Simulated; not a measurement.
## Nudged elastic band run: Be8SiO8

Input file:

```yaml
crystal:
  lattice:
    - [0.0, 3.797512, 3.797512]
    - [3.797512, 0.0, 3.797512]
    - [3.797512, 3.797512, 0.0]
  atoms:
    - { symbol: Be, position: [0.03561124, 0.01721547, -0.02685598] }
    - { symbol: O, position: [0.17015472, 0.14664582, 0.04692161] }
    - { symbol: Be, position: [-0.20408616, -0.24393715, 0.72465] }
    - { symbol: O, position: [0.1779238, 0.14892654, 0.6361522] }
    - { symbol: Be, position: [0.00784386, 0.47064906, 0.08683088] }
    - { symbol: O, position: [0.16708734, 0.66147788, 0.07912404] }
    - { symbol: Be, position: [0.01733428, 0.47602593, 0.43502847] }
    - { symbol: O, position: [0.1395886, 0.6542021, 0.59017115] }
    - { symbol: Be, position: [0.5120788, 0.01091921, 0.03547459] }
    - { symbol: O, position: [0.67709352, 0.1547626, 0.08893997] }
    - { symbol: Be, position: [0.50294887, -0.00357503, 0.43432144] }
    - { symbol: O, position: [0.69067284, 0.09851807, 0.62689621] }
    - { symbol: Be, position: [0.51706994, 0.5029634, -0.01089949] }
    - { symbol: O, position: [0.6617804, 0.63443484, 0.08164512] }
    - { symbol: Be, position: [0.48823471, 0.62554756, 0.44003294] }
    - { symbol: O, position: [0.66245025, 0.63887689, 0.61949223] }
    - { symbol: Si, position: [0.0787334, 0.0670156, 0.43035951] }
basis:
  ecutwfc: 420.0
kpoints:
  mp_grid: { grid: [3, 3, 3] }
hamiltonian:
  xc: lda
  pseudopotentials: { kind: paw, paw: { folder: soft_1 } }
scf:
  occupations: { method: fermi_dirac, width: 0.05 }
  lower_state_search: "off"
neb:
  images: 7
  f_tol: 0.03
  initial_path: idpp
  max_iterations: 15
  optimiser: fire
  final_atoms:
    - { symbol: Be, position: [0.02080754, -0.00668385, -0.02912805] }
    - { symbol: O, position: [0.19081785, 0.09980203, 0.05431897] }
    - { symbol: Be, position: [0.05465859, -0.02267688, 0.43119843] }
    - { symbol: O, position: [0.1624635, 0.07016414, 0.60500187] }
    - { symbol: Be, position: [0.05784261, 0.44399739, 0.0042601] }
    - { symbol: O, position: [-0.04529301, 0.77626471, 0.3155607] }
    - { symbol: Be, position: [-0.17825328, 0.6929506, 0.68660673] }
    - { symbol: O, position: [0.16376982, 0.60292071, 0.65731527] }
    - { symbol: Be, position: [0.53953104, -0.01016268, -0.05032592] }
    - { symbol: O, position: [0.65829464, 0.10354041, 0.06094256] }
    - { symbol: Be, position: [0.562761, -0.05230357, 0.43600787] }
    - { symbol: O, position: [0.67240575, 0.08738824, 0.59101475] }
    - { symbol: Be, position: [0.5366608, 0.44236241, 0.01332547] }
    - { symbol: O, position: [0.6883446, 0.60883729, 0.07265712] }
    - { symbol: Be, position: [0.49263771, 0.44570848, 0.44240915] }
    - { symbol: O, position: [0.59430775, 0.60175795, 0.67522402] }
    - { symbol: Si, position: [0.14301908, 0.42411973, 0.34020087] }
  order_check: false
```

Command:

```bash
$ dft run input.yaml --threads 1 --pin off --max-ram 3072MiB --backend cpu --events-out ev --progress --plain --runs-dir out
```

Output, in part (warnings, iteration lines):

```
NEB end point (image 8): max|allowed force component| = 2.108e-2 eV/Å (the criterion of neb.relax_end_points is 1.000e-2)
NEB iter   1: max|band force component| = 5.112e0 eV/Å  barrier→ = 9.6386 eV  barrier← = 8.4724 eV  Δτ_max = 0.0952 Å  (83 SCF iters)
NEB iter   2: max|band force component| = 3.022e0 eV/Å  barrier→ = 8.2150 eV  barrier← = 7.0487 eV  Δτ_max = 0.1364 Å  (52 SCF iters)
NEB iter   3: max|band force component| = 2.450e0 eV/Å  barrier→ = 6.8391 eV  barrier← = 5.6729 eV  Δτ_max = 0.1283 Å  (55 SCF iters)
NEB iter   4: max|band force component| = 3.832e0 eV/Å  barrier→ = 6.2770 eV  barrier← = 5.1107 eV  Δτ_max = 0.0208 Å  (55 SCF iters)
NEB iter   5: max|band force component| = 2.809e0 eV/Å  barrier→ = 6.0083 eV  barrier← = 4.8421 eV  Δτ_max = 0.0353 Å  (46 SCF iters)
NEB iter   6: max|band force component| = 2.010e0 eV/Å  barrier→ = 5.6804 eV  barrier← = 4.5142 eV  Δτ_max = 0.0407 Å  (47 SCF iters)
NEB iter   7: max|band force component| = 1.974e0 eV/Å  barrier→ = 5.4448 eV  barrier← = 4.2785 eV  Δτ_max = 0.0376 Å  (47 SCF iters)
NEB iter   8: max|band force component| = 1.949e0 eV/Å  barrier→ = 5.2998 eV  barrier← = 4.1336 eV  Δτ_max = 0.0435 Å  (51 SCF iters)
NEB iter   9: max|band force component| = 2.380e0 eV/Å  barrier→ = 5.1646 eV  barrier← = 3.9983 eV  Δτ_max = 0.0493 Å  (49 SCF iters)
NEB iter  10: max|band force component| = 2.317e0 eV/Å  barrier→ = 4.9624 eV  barrier← = 3.7961 eV  Δτ_max = 0.0592 Å  (49 SCF iters)
NEB iter  11: max|band force component| = 1.908e0 eV/Å  barrier→ = 4.6290 eV  barrier← = 3.4627 eV  Δτ_max = 0.0683 Å  (48 SCF iters)
NEB iter  12: max|band force component| = 1.586e0 eV/Å  barrier→ = 4.1967 eV  barrier← = 3.0304 eV  Δτ_max = 0.0102 Å  (51 SCF iters)
NEB iter  13: max|band force component| = 1.234e0 eV/Å  barrier→ = 4.1012 eV  barrier← = 2.9349 eV  Δτ_max = 0.0176 Å  (43 SCF iters)
NEB iter  14: max|band force component| = 1.023e0 eV/Å  barrier→ = 4.0203 eV  barrier← = 2.8540 eV  Δτ_max = 0.0249 Å  (47 SCF iters)
NEB iter  15: max|band force component| = 1.310e0 eV/Å  barrier→ = 3.9666 eV  barrier← = 2.8003 eV  Δτ_max = 0.0328 Å  (47 SCF iters)
Error: NEB band did not converge after 15 iterations: max|band force component| = 1.31e0 eV/Å (threshold 3.0e-2); raise `neb.max_iterations` in a new run, which can start from the last band evaluated (`neb.initial_path`, with `crystal.atoms` and `neb.final_atoms` set to its first and last images), …
```

It did not converge within its limit. The band didn't meet its force threshold, so its energies are provisional: the largest band force was still 1.31 eV/Å, and over the last iterations the top moved between 3.97 and 4.10 eV. Limits of this set-up: coarse k mesh, PAW files made for another functional.

Final band (atoms are numbered from 1 in the order of the input):

```tsv
image	path coordinate (Å)	energy (eV)	O2–Si17 (Å)	Be3–Be9 (Å)	Be3–Be13 (Å)
0	0.00	0.00	1.73	2.15	2.02
1	0.58	0.64	1.68	2.16	2.14
2	1.18	2.59	1.67	2.12	2.48
3	1.85	3.26	1.68	2.22	2.96
4	2.67	3.77	1.79	2.48	3.33
5	3.40	3.97	1.99	2.58	3.53
6	4.06	2.74	2.19	2.62	3.62
7	4.71	1.44	2.48	2.68	3.62
8	5.35	1.17	2.70	2.60	3.56
```

The run took 16 min on 1 thread of Arm Neoverse V1 (shared host), peak memory 0.57 GiB.
